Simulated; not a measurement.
**CF3HfNO: single points with varied inputs**

How do the results and run time of CF3HfNO respond when the settings are drawn wide?

Computed with an electronic-structure code, Gaussian basis. Level: the settings change from run to run.

## 1. The molecule

An earlier PBE0-D4 in a triple-zeta def2 set relaxation fixed the geometry. Hf takes a core potential in def2 sets; no spin-orbit term is included.

SMILES `O=C=[N][Hf]([F])([F])[F]`, 7 atoms, charge 0, spin multiplicity 1.

Atoms are counted from 1 here; the program's logs count them from 0.

Bond lengths: O1–C2 1.161 Å, C2–N3 1.204 Å, N3–Hf4 2.024 Å, Hf4–F5 1.896 Å, Hf4–F6 1.896 Å, Hf4–F7 1.896 Å. Angles: O1–C2–N3 180.0°, C2–N3–Hf4 180.0°, N3–Hf4–F5 109.8°, N3–Hf4–F6 109.8°, N3–Hf4–F7 109.8°, F5–Hf4–F6 109.1°, F5–Hf4–F7 109.1°, F6–Hf4–F7 109.1°.

Geometry (Å):

```mol
CF3HfNO
  3D, bonds by distance, orders not assigned

  7  6  0  0  0  0  0  0  0  0999 V2000
    1.8507   -2.0276    1.8068 O   0  0
    1.1969   -1.3113    1.1688 C   0  0
    0.5192   -0.5686    0.5073 N   0  0
   -0.6202    0.6795   -0.6056 Hf  0  0
    0.4704    2.0168   -1.3913 F   0  0
   -1.9258    1.5082    0.4917 F   0  0
   -1.4912   -0.2970   -1.9777 F   0  0
  1  2  8  0
  2  3  8  0
  3  4  8  0
  4  5  8  0
  4  6  8  0
  4  7  8  0
M  END
```

## 2. revPBE/def2-SVP

This run has a point charge of -1.00 e beside it.

Input file in.yaml:

```yaml
crystal:
  periodic: [false, false, false]
  atoms:
    - {symbol: O, position_ang: [1.850685, -2.027617, 1.806780]}
    - {symbol: C, position_ang: [1.196950, -1.311269, 1.168761]}
    - {symbol: N, position_ang: [0.519195, -0.568578, 0.507290]}
    - {symbol: Hf, position_ang: [-0.620233, 0.679549, -0.605566]}
    - {symbol: F, position_ang: [0.470353, 2.016821, -1.391251]}
    - {symbol: F, position_ang: [-1.925791, 1.508150, 0.491676]}
    - {symbol: F, position_ang: [-1.491170, -0.297046, -1.977690]}
basis:
  gaussian: {orbitals: def2-SVP, point_charges: [{charge: -1.00, position_ang: [6.483, -0.975, -0.646]}]}
hamiltonian: {xc: {name: revPBE}}
```

Command:

```console
dft run in.yaml --threads 4 --pin off --events-out ev --progress --plain --max-ram 10444MiB
```

Output:

```text
Functional definition: revPBE
  name "revPBE"
  cite "Zhang & Yang, Phys. Rev. Lett. 80, 890 (1998) doi:10.1103/PhysRevLett.80.890"
  cite "Perdew, Burke & Ernzerhof, Phys. Rev. Lett. 77, 3865 (1996) doi:10.1103/PhysRevLett.77.3865"
  parameter kappa = 1.245
  parameter beta = 0.06672455060314922
  exchange = pbe_x(kappa = kappa, mu = beta*pi^2/3)
  correlation = pbe_c(beta = beta)
1231 factors; their error is unknown
mean field evaluation 1: about -14015.6769 eV, gradient 8.3e1 eV
mean field evaluation 2: about -13940.9329 eV, gradient 2.1e2 eV
mean field evaluation 4: about -14025.8449 eV, gradient 3.1e1 eV
mean field evaluation 8: about -14027.8207 eV, gradient 2.3e-1 eV
mean field evaluation 16: about -14027.7291 eV, gradient 5.1e-4 eV
mean field -14027.72910552 eV, -515.5095362915 hartree, gradient 5.0e-5 eV, S^2 0.000000; 0 other end points of the search recorded, 0 dependent functions left out
reference -14027.72919062 eV, -515.5095394188 hartree; 30, 30 occupied and 86, 86 virtual orbitals, 1231 factors
Total energy: -14027.72919062 eV, -515.5095394188 hartree
```

It took 2.4 s on 4 threads of AMD EPYC, shared host.

## 3. SPW92/def2-mTZVP

This run has atoms shaken by 0.15 Å.

Input file in.yaml:

```yaml
crystal:
  periodic: [false, false, false]
  atoms:
    - {symbol: O, position_ang: [1.669765, -2.094235, 1.560851]}
    - {symbol: C, position_ang: [1.119289, -1.338932, 1.181017]}
    - {symbol: N, position_ang: [0.491617, -0.493863, 0.437528]}
    - {symbol: Hf, position_ang: [-0.714638, 0.604142, -0.530451]}
    - {symbol: F, position_ang: [0.018825, 2.006071, -1.465828]}
    - {symbol: F, position_ang: [-1.976571, 1.697657, 0.688029]}
    - {symbol: F, position_ang: [-1.599888, -0.263770, -1.940526]}
basis:
  gaussian: {orbitals: def2-mTZVP}
hamiltonian: {xc: {name: SPW92}}
output: {forces: true}
```

The command is unchanged.

Output:

```text
Functional definition: SPW92
  name "SPW92"
  cite "Dirac, Proc. Camb. Phil. Soc. 26, 376 (1930) doi:10.1017/S0305004100016108"
  cite "Slater, Phys. Rev. 81, 385 (1951) doi:10.1103/PhysRev.81.385"
  cite "Perdew & Wang, Phys. Rev. B 45, 13244 (1992) doi:10.1103/PhysRevB.45.13244"
  exchange = slater_x
  correlation = pw_c
1231 factors; their error is unknown
mean field evaluation 1: about -13936.3369 eV, gradient 9.9e1 eV
mean field evaluation 2: about -13847.5323 eV, gradient 2.4e2 eV
mean field evaluation 4: about -13950.2301 eV, gradient 3.2e1 eV
mean field evaluation 8: about -13951.9475 eV, gradient 5.6e-1 eV
mean field evaluation 16: about -13951.9403 eV, gradient 4.8e-4 eV
mean field -13951.94028565 eV, -512.7243485329 hartree, gradient 4.8e-5 eV, S^2 0.000000; 0 other end points of the search recorded, 0 dependent functions left out
the calculation of the forces begins
reference -13951.94032577 eV, -512.7243500074 hartree; 30, 30 occupied and 125, 125 virtual orbitals, 1231 factors
Total energy: -13951.94032577 eV, -512.7243500074 hartree
Atom 0 at     1.669765    -2.094235     1.560851 Å, force    14.627353   -19.985385    11.301348 eV/Å
Atom 1 at     1.119289    -1.338932     1.181017 Å, force   -16.144142    22.119563   -14.259456 eV/Å
Atom 2 at     0.491617    -0.493863     0.437528 Å, force     3.471973    -3.881990     4.314929 eV/Å
Atom 3 at    -0.714638     0.604142    -0.530451 Å, force    -4.323395     2.945503     1.162458 eV/Å
Atom 4 at     0.018825     2.006071    -1.465828 Å, force     1.219441     1.138913    -0.762819 eV/Å
Atom 5 at    -1.976571     1.697657     0.688029 Å, force     1.509400    -1.662969    -1.410743 eV/Å
Atom 6 at    -1.599888    -0.263770    -1.940526 Å, force    -0.360632    -0.673635    -0.345718 eV/Å
Dipole moment:     0.471395    -0.589277     0.296976 e Å
```

It took 2.7 s on 4 threads of AMD EPYC, shared host.

Largest force 30.875 eV/Å, dipole 3.90 D.

## 4. wB97M-V/x2c-TZVPPall

This run has charge -1, multiplicity 2, restricted open-shell orbitals, atoms shaken by 0.08 Å.

Input file in.yaml:

```yaml
crystal:
  periodic: [false, false, false]
  atoms:
    - {symbol: O, position_ang: [1.943604, -2.012703, 1.752305]}
    - {symbol: C, position_ang: [1.146031, -1.251132, 1.255160]}
    - {symbol: N, position_ang: [0.600362, -0.471063, 0.403830]}
    - {symbol: Hf, position_ang: [-0.513047, 0.615014, -0.686044]}
    - {symbol: F, position_ang: [0.495827, 1.973314, -1.435345]}
    - {symbol: F, position_ang: [-1.963017, 1.485853, 0.443454]}
    - {symbol: F, position_ang: [-1.416529, -0.349424, -1.908025]}
basis:
  gaussian: {orbitals: x2c-TZVPPall}
total_charge: -1
magnetization: {spin_polarized: false, initial_magnetization: 1}
hamiltonian: {xc: {name: wB97M-V}}
output: {forces: true}
```

Launched as before.

Output:

```text
Functional definition: wB97M-V
  name "wB97M-V"
  cite "Mardirossian & Head-Gordon, J. Chem. Phys. 144, 214110 (2016) doi:10.1063/1.4952647"
  cite "Becke, J. Chem. Phys. 107, 8554 (1997) doi:10.1063/1.475007"
  cite "Vydrov & Van Voorhis, J. Chem. Phys. 133, 244103 (2010) doi:10.1063/1.3521275"
  # Of w^i u^j: cxij and so on, Table III.
  parameter omega = 0.3/bohr
  parameter cx = 0.15
  parameter cx01 = 1.007
  parameter cx10 = 0.259
  parameter css00 = 0.443
  parameter css04 = -1.437
  parameter css10 = -4.535
  parameter css20 = -3.390
  parameter css43 = 4.278
  parameter cos00 = 1.000
  parameter cos10 = 1.358
  parameter cos20 = 2.924
  parameter cos21 = -8.812
  parameter cos60 = -1.390
  parameter cos61 = 9.142
  parameter b = 6.0
  parameter c = 0.01
  gx(w, u) = 1 - cx + cx01*u + cx10*w
  gss(w, u) = css00 + css04*u^4 + css10*w + css20*w^2 + css43*w^4*u^3
  gos(w, u) = cos00 + cos10*w + (cos20 + cos21*u)*w^2 + (cos60 + cos61*u)*w^6
  exchange = spin_sum(e_x_unif_sr(omega)*gx(b97_w, b97_u_x)) + cx*exact_x_sr(omega) + exact_x_lr(omega)
  correlation = spin_sum(e_c_pw_mod_same_spin*gss(b97_w, b97_u_same))
      + integral(e_c_pw_mod_opposite_spin*gos(b97_w_opposite, b97_u_opposite)) + vv10(b, c)
1852 factors; their error is unknown
290 factors; integrals over basis functions are off by at most 1.3e-5 eV
mean field evaluation 1: about -423071.4757 eV, gradient 6.0e1 eV
mean field evaluation 2: about -423069.1580 eV, gradient 8.0e1 eV
mean field evaluation 4: about -423077.7169 eV, gradient 3.2e0 eV
mean field evaluation 8: about -423077.7733 eV, gradient 2.8e-1 eV
mean field evaluation 16: about -423078.0730 eV, gradient 4.5e-3 eV
mean field evaluation 32: about -423078.0730 eV, gradient 4.1e-5 eV
mean field -423078.07298912 eV, -15547.8324097324 hartree, gradient 4.1e-5 eV, S^2 0.750000; 4 other end points of the search recorded, 0 dependent functions left out
the calculation of the forces begins
reference -423078.07307294 eV, -15547.8324128128 hartree; 61, 60 occupied and 222, 223 virtual orbitals, 1852 factors
Total energy: -423078.07307294 eV, -15547.8324128128 hartree
Relativity: scalar
Atom 0 at     1.943604    -2.012703     1.752305 Å, force     0.105274     0.453843    -1.363447 eV/Å
Atom 1 at     1.146031    -1.251132     1.255160 Å, force    -1.615679     0.859094     1.022183 eV/Å
Atom 2 at     0.600362    -0.471063     0.403830 Å, force     2.255848    -2.306752     1.402670 eV/Å
Atom 3 at    -0.513047     0.615014    -0.686044 Å, force    -0.616220     1.721013     3.871121 eV/Å
Atom 4 at     0.495827     1.973314    -1.435345 Å, force     1.199431     2.016385    -1.247708 eV/Å
Atom 5 at    -1.963017     1.485853     0.443454 Å, force     0.836626    -0.456609    -0.535380 eV/Å
Atom 6 at    -1.416529    -0.349424    -1.908025 Å, force    -2.165279    -2.286973    -3.149440 eV/Å
Dipole moment:    -0.663244     0.710001    -0.938736 e Å
```

Wall time 3.4 min (4 threads of AMD EPYC, shared host); peak memory 2.5 GiB.

Largest force 4.454 eV/Å.

## 5. r2SCAN50/ANO-RCC-VTZP

Options: coordinates scaled by 1.05, a grid of angular degree 47.

Input file in.yaml:

```yaml
crystal:
  periodic: [false, false, false]
  atoms:
    - {symbol: O, position_ang: [1.943220, -2.128997, 1.897119]}
    - {symbol: C, position_ang: [1.256797, -1.376833, 1.227199]}
    - {symbol: N, position_ang: [0.545155, -0.597007, 0.532655]}
    - {symbol: Hf, position_ang: [-0.651244, 0.713526, -0.635844]}
    - {symbol: F, position_ang: [0.493870, 2.117662, -1.460814]}
    - {symbol: F, position_ang: [-2.022081, 1.583558, 0.516259]}
    - {symbol: F, position_ang: [-1.565729, -0.311899, -2.076574]}
basis:
  gaussian: {orbitals: ANO-RCC-VTZP, final_grid: {core_spheres: 20, valence_spheres: 16, degree: 47}}
hamiltonian: {xc: {name: r2SCAN50}}
```

Same command.

Output:

```text
Functional definition: r2SCAN50
  name "r2SCAN50"
  cite "Bursch, Neugebauer, Ehlert & Grimme, J. Chem. Phys. 156, 134105 (2022) doi:10.1063/5.0086040"
  cite "Furness, Kaplan, Ning, Perdew & Sun, J. Phys. Chem. Lett. 11, 8208 (2020) doi:10.1021/acs.jpclett.0c02405"
  cite "Furness, Kaplan, Ning, Perdew & Sun, J. Phys. Chem. Lett. 11, 9248 (2020) doi:10.1021/acs.jpclett.0c03077"
  parent r2scan
  parameter a = 0.5
  parameter k0 = 0.174
  parameter k1 = 0.065
  parameter a1 = 4.9479
  exchange = (1 - a)*r2scan_x(k0 = k0, k1 = k1, a1 = a1) + a*exact_x
  correlation = r2scan_c
2876 factors; their error is unknown
mean field evaluation 1: about -423067.3384 eV, gradient 8.2e1 eV
mean field evaluation 2: about -423049.6842 eV, gradient 1.5e2 eV
mean field evaluation 4: about -423077.5741 eV, gradient 6.2e0 eV
mean field evaluation 8: about -423077.6245 eV, gradient 1.5e-1 eV
mean field evaluation 16: about -423079.4267 eV, gradient 9.8e-4 eV
mean field -423079.42667025 eV, -15547.8821565963 hartree, gradient 4.6e-5 eV, S^2 0.000000; 0 other end points of the search recorded, 0 dependent functions left out
reference -423079.42668693 eV, -15547.8821572095 hartree; 60, 60 occupied and 224, 224 virtual orbitals, 2876 factors
Total energy: -423079.42668693 eV, -15547.8821572095 hartree
Relativity: scalar
```

Run time: 53 s. Hardware: 4 threads of AMD EPYC, shared host; peak memory 1.6 GiB.

## 6. wB97X/def2-TZVPP

Set apart from the defaults: coordinates scaled by 1.12.

Input file in.yaml:

```yaml
crystal:
  periodic: [false, false, false]
  atoms:
    - {symbol: O, position_ang: [2.072768, -2.270931, 2.023594]}
    - {symbol: C, position_ang: [1.340584, -1.468621, 1.309012]}
    - {symbol: N, position_ang: [0.581499, -0.636807, 0.568165]}
    - {symbol: Hf, position_ang: [-0.694660, 0.761094, -0.678234]}
    - {symbol: F, position_ang: [0.526795, 2.258840, -1.558201]}
    - {symbol: F, position_ang: [-2.156886, 1.689128, 0.550677]}
    - {symbol: F, position_ang: [-1.670110, -0.332692, -2.215013]}
basis:
  gaussian: {orbitals: def2-TZVPP}
hamiltonian: {xc: {name: wB97X}}
output: {forces: true}
```

Same command.

Output:

```text
Functional definition: wB97X
  name "wB97X"
  cite "Chai & Head-Gordon, J. Chem. Phys. 128, 084106 (2008) doi:10.1063/1.2834918"
  cite "Becke, J. Chem. Phys. 107, 8554 (1997) doi:10.1063/1.475007"
  parameter omega = 0.3/bohr
  parameter cx = 0.157706
  parameter cx1 = 0.726479
  parameter cx2 = 1.04760
  parameter cx3 = -5.70635
  parameter cx4 = 13.2794
  parameter css1 = -4.33879
  parameter css2 = 18.2308
  parameter css3 = -31.7430
  parameter css4 = 17.2901
  parameter cos1 = 2.37031
  parameter cos2 = -11.3995
  parameter cos3 = 6.58405
  parameter cos4 = -3.78132
  # The coefficients of nought are those of the uniform gas.
  exchange = spin_sum(e_x_unif_sr(omega)*poly(b97_u_x, 1 - cx, cx1, cx2, cx3, cx4)) + cx*exact_x_sr(omega)
      + exact_x_lr(omega)
  correlation = spin_sum(e_c_pw_same_spin*poly(b97_u_same, 1, css1, css2, css3, css4))
      + integral(e_c_pw_opposite_spin*poly(b97_u_opposite, 1, cos1, cos2, cos3, cos4))
1312 factors; their error is unknown
270 factors; integrals over basis functions are off by at most 8.0e-6 eV
mean field evaluation 1: about -14026.0503 eV, gradient 8.7e1 eV
mean field evaluation 2: about -13997.6170 eV, gradient 1.7e2 eV
mean field evaluation 4: about -14039.5069 eV, gradient 9.6e0 eV
mean field evaluation 8: about -14039.6633 eV, gradient 4.3e-1 eV
mean field evaluation 16: about -14039.6986 eV, gradient 6.0e-4 eV
mean field -14039.69859450 eV, -515.9494068983 hartree, gradient 3.7e-5 eV, S^2 0.000000; 0 other end points of the search recorded, 0 dependent functions left out
the calculation of the forces begins
reference -14039.69855740 eV, -515.9494055348 hartree; 30, 30 occupied and 212, 212 virtual orbitals, 1312 factors
Total energy: -14039.69855740 eV, -515.9494055348 hartree
Atom 0 at     2.072768    -2.270931     2.023594 Å, force    -5.506007     6.033378    -5.373469 eV/Å
Atom 1 at     1.340584    -1.468621     1.309012 Å, force    -0.051467     0.056471    -0.050753 eV/Å
Atom 2 at     0.581499    -0.636807     0.568165 Å, force     3.423506    -3.752133     3.340123 eV/Å
Atom 3 at    -0.694660     0.761094    -0.678234 Å, force    -0.309943     0.338614    -0.302779 eV/Å
Atom 4 at     0.526795     2.258840    -1.558201 Å, force    -2.475463    -3.023193     1.774495 eV/Å
Atom 5 at    -2.156886     1.689128     0.550677 Å, force     2.951927    -1.871048    -2.490423 eV/Å
Atom 6 at    -1.670110    -0.332692    -2.215013 Å, force     1.967449     2.217911     3.102806 eV/Å
Dipole moment:    -0.077573     0.085129    -0.075707 e Å
```

It took 19 s on 4 threads of AMD EPYC, shared host; peak memory 0.79 GiB.

Largest force 9.777 eV/Å, dipole 0.66 D.

## 7. RPBE/def2-mTZVP

Set apart from the defaults: unrestricted orbitals, atoms shaken by 0.03 Å, D3(BJ) with three-body dispersion.

Input file in.yaml:

```yaml
crystal:
  periodic: [false, false, false]
  atoms:
    - {symbol: O, position_ang: [1.799690, -1.950165, 1.846904]}
    - {symbol: C, position_ang: [1.216256, -1.278714, 1.206447]}
    - {symbol: N, position_ang: [0.558320, -0.570692, 0.496191]}
    - {symbol: Hf, position_ang: [-0.572726, 0.647875, -0.586917]}
    - {symbol: F, position_ang: [0.488091, 1.952864, -1.383945]}
    - {symbol: F, position_ang: [-1.954417, 1.490435, 0.471039]}
    - {symbol: F, position_ang: [-1.494914, -0.298621, -1.992265]}
basis:
  gaussian: {orbitals: def2-mTZVP}
magnetization: {spin_polarized: true, initial_magnetization: 0}
hamiltonian: {xc: {name: RPBE}, dispersion: d3bjatm}
output: {forces: true}
```

The command is unchanged.

Output:

```text
Functional definition: RPBE
  name "RPBE"
  cite "Hammer, Hansen & Nørskov, Phys. Rev. B 59, 7413 (1999) doi:10.1103/PhysRevB.59.7413"
  cite "Perdew, Burke & Ernzerhof, Phys. Rev. Lett. 77, 3865 (1996) doi:10.1103/PhysRevLett.77.3865"
  parameter kappa = 0.804
  parameter beta = 0.06672455060314922
  exchange = rpbe_x(kappa = kappa, mu = beta*pi^2/3)
  correlation = pbe_c(beta = beta)
1231 factors; their error is unknown
mean field evaluation 1: about -14029.7324 eV, gradient 6.9e1 eV
mean field evaluation 2: about -13931.1213 eV, gradient 1.8e2 eV
mean field evaluation 4: about -14042.4706 eV, gradient 2.5e1 eV
mean field evaluation 8: about -14044.8799 eV, gradient 2.8e-1 eV
mean field evaluation 16: about -14044.8743 eV, gradient 1.4e-4 eV
mean field -14044.87432676 eV, -516.1396115506 hartree, gradient 2.2e-5 eV, S^2 0.000000; 0 other end points of the search recorded, 0 dependent functions left out
the calculation of the forces begins
reference -14044.87437157 eV, -516.1396131973 hartree; 30, 30 occupied and 125, 125 virtual orbitals, 1231 factors
Total energy: -14045.85571834 eV, -516.1756770260 hartree
Atom 0 at     1.799690    -1.950165     1.846904 Å, force     5.826875    -6.508650     6.331461 eV/Å
Atom 1 at     1.216256    -1.278714     1.206447 Å, force    -4.526657     4.940763    -4.892338 eV/Å
Atom 2 at     0.558320    -0.570692     0.496191 Å, force    -0.716255     0.926449    -0.851662 eV/Å
Atom 3 at    -0.572726     0.647875    -0.586917 Å, force    -1.886411    -0.515625     0.047160 eV/Å
Atom 4 at     0.488091     1.952864    -1.383945 Å, force     1.037052     1.239687    -0.700220 eV/Å
Atom 5 at    -1.954417     1.490435     0.471039 Å, force     0.157959    -0.007088     0.053468 eV/Å
Atom 6 at    -1.494914    -0.298621    -1.992265 Å, force     0.107436    -0.075536     0.012131 eV/Å
Dipole moment:     0.178758    -0.054011     0.096439 e Å
```

Wall time 6.5 s (4 threads of AMD EPYC, shared host).

Largest force 10.789 eV/Å, dipole 1.01 D, ⟨S²⟩ 0.000.

## 8. wB97M-V/def2-mTZVPP

This run has atoms shaken by 0.03 Å, relativity set to none.

Input file in.yaml:

```yaml
crystal:
  periodic: [false, false, false]
  atoms:
    - {symbol: O, position_ang: [1.806897, -1.992963, 1.810384]}
    - {symbol: C, position_ang: [1.175847, -1.262690, 1.206537]}
    - {symbol: N, position_ang: [0.490149, -0.608139, 0.527874]}
    - {symbol: Hf, position_ang: [-0.629479, 0.661125, -0.616347]}
    - {symbol: F, position_ang: [0.453376, 2.060405, -1.403121]}
    - {symbol: F, position_ang: [-1.922188, 1.543564, 0.479412]}
    - {symbol: F, position_ang: [-1.523445, -0.281032, -1.906637]}
basis:
  gaussian: {orbitals: def2-mTZVPP}
hamiltonian: {xc: {name: wB97M-V}, pseudopotentials: {relativity: none}}
output: {forces: true}
```

The command is unchanged.

Output:

```text
Functional definition: wB97M-V
  name "wB97M-V"
  cite "Mardirossian & Head-Gordon, J. Chem. Phys. 144, 214110 (2016) doi:10.1063/1.4952647"
  cite "Becke, J. Chem. Phys. 107, 8554 (1997) doi:10.1063/1.475007"
  cite "Vydrov & Van Voorhis, J. Chem. Phys. 133, 244103 (2010) doi:10.1063/1.3521275"
  # Of w^i u^j: cxij and so on, Table III.
  parameter omega = 0.3/bohr
  parameter cx = 0.15
  parameter cx01 = 1.007
  parameter cx10 = 0.259
  parameter css00 = 0.443
  parameter css04 = -1.437
  parameter css10 = -4.535
  parameter css20 = -3.390
  parameter css43 = 4.278
  parameter cos00 = 1.000
  parameter cos10 = 1.358
  parameter cos20 = 2.924
  parameter cos21 = -8.812
  parameter cos60 = -1.390
  parameter cos61 = 9.142
  parameter b = 6.0
  parameter c = 0.01
  gx(w, u) = 1 - cx + cx01*u + cx10*w
  gss(w, u) = css00 + css04*u^4 + css10*w + css20*w^2 + css43*w^4*u^3
  gos(w, u) = cos00 + cos10*w + (cos20 + cos21*u)*w^2 + (cos60 + cos61*u)*w^6
  exchange = spin_sum(e_x_unif_sr(omega)*gx(b97_w, b97_u_x)) + cx*exact_x_sr(omega) + exact_x_lr(omega)
  correlation = spin_sum(e_c_pw_mod_same_spin*gss(b97_w, b97_u_same))
      + integral(e_c_pw_mod_opposite_spin*gos(b97_w_opposite, b97_u_opposite)) + vv10(b, c)
1286 factors; their error is unknown
395 factors; integrals over basis functions are off by at most 1.1e-5 eV
mean field evaluation 1: about -14029.2050 eV, gradient 8.1e1 eV
mean field evaluation 2: about -14023.2570 eV, gradient 1.1e2 eV
mean field evaluation 4: about -14039.6445 eV, gradient 3.9e0 eV
mean field evaluation 8: about -14039.7092 eV, gradient 1.3e-1 eV
mean field evaluation 16: about -14039.7092 eV, gradient 2.5e-5 eV
mean field -14039.70924089 eV, -515.9497981459 hartree, gradient 2.5e-5 eV, S^2 0.000000; 0 other end points of the search recorded, 0 dependent functions left out
the calculation of the forces begins
reference -14039.70928869 eV, -515.9497999024 hartree; 30, 30 occupied and 145, 145 virtual orbitals, 1286 factors
Total energy: -14039.70928869 eV, -515.9497999024 hartree
Atom 0 at     1.806897    -1.992963     1.810384 Å, force     1.941057    -1.693906     1.957544 eV/Å
Atom 1 at     1.175847    -1.262690     1.206537 Å, force     0.465799    -1.105329     0.341681 eV/Å
Atom 2 at     0.490149    -0.608139     0.527874 Å, force    -2.350589     2.706167    -2.301120 eV/Å
Atom 3 at    -0.629479     0.661125    -0.616347 Å, force     1.345102     1.966050     1.617766 eV/Å
Atom 4 at     0.453376     2.060405    -1.403121 Å, force    -0.275494    -0.508900     0.143622 eV/Å
Atom 5 at    -1.922188     1.543564     0.479412 Å, force     0.004614    -0.109189    -0.030558 eV/Å
Atom 6 at    -1.523445    -0.281032    -1.906637 Å, force    -1.130489    -1.254894    -1.728935 eV/Å
Dipole moment:    -0.094513    -0.011520    -0.144698 e Å
```

Run time: 21 s. Hardware: 4 threads of AMD EPYC, shared host; peak memory 0.65 GiB.

Largest force 4.260 eV/Å, dipole 0.83 D.

(Continued in part 2 of 2.)
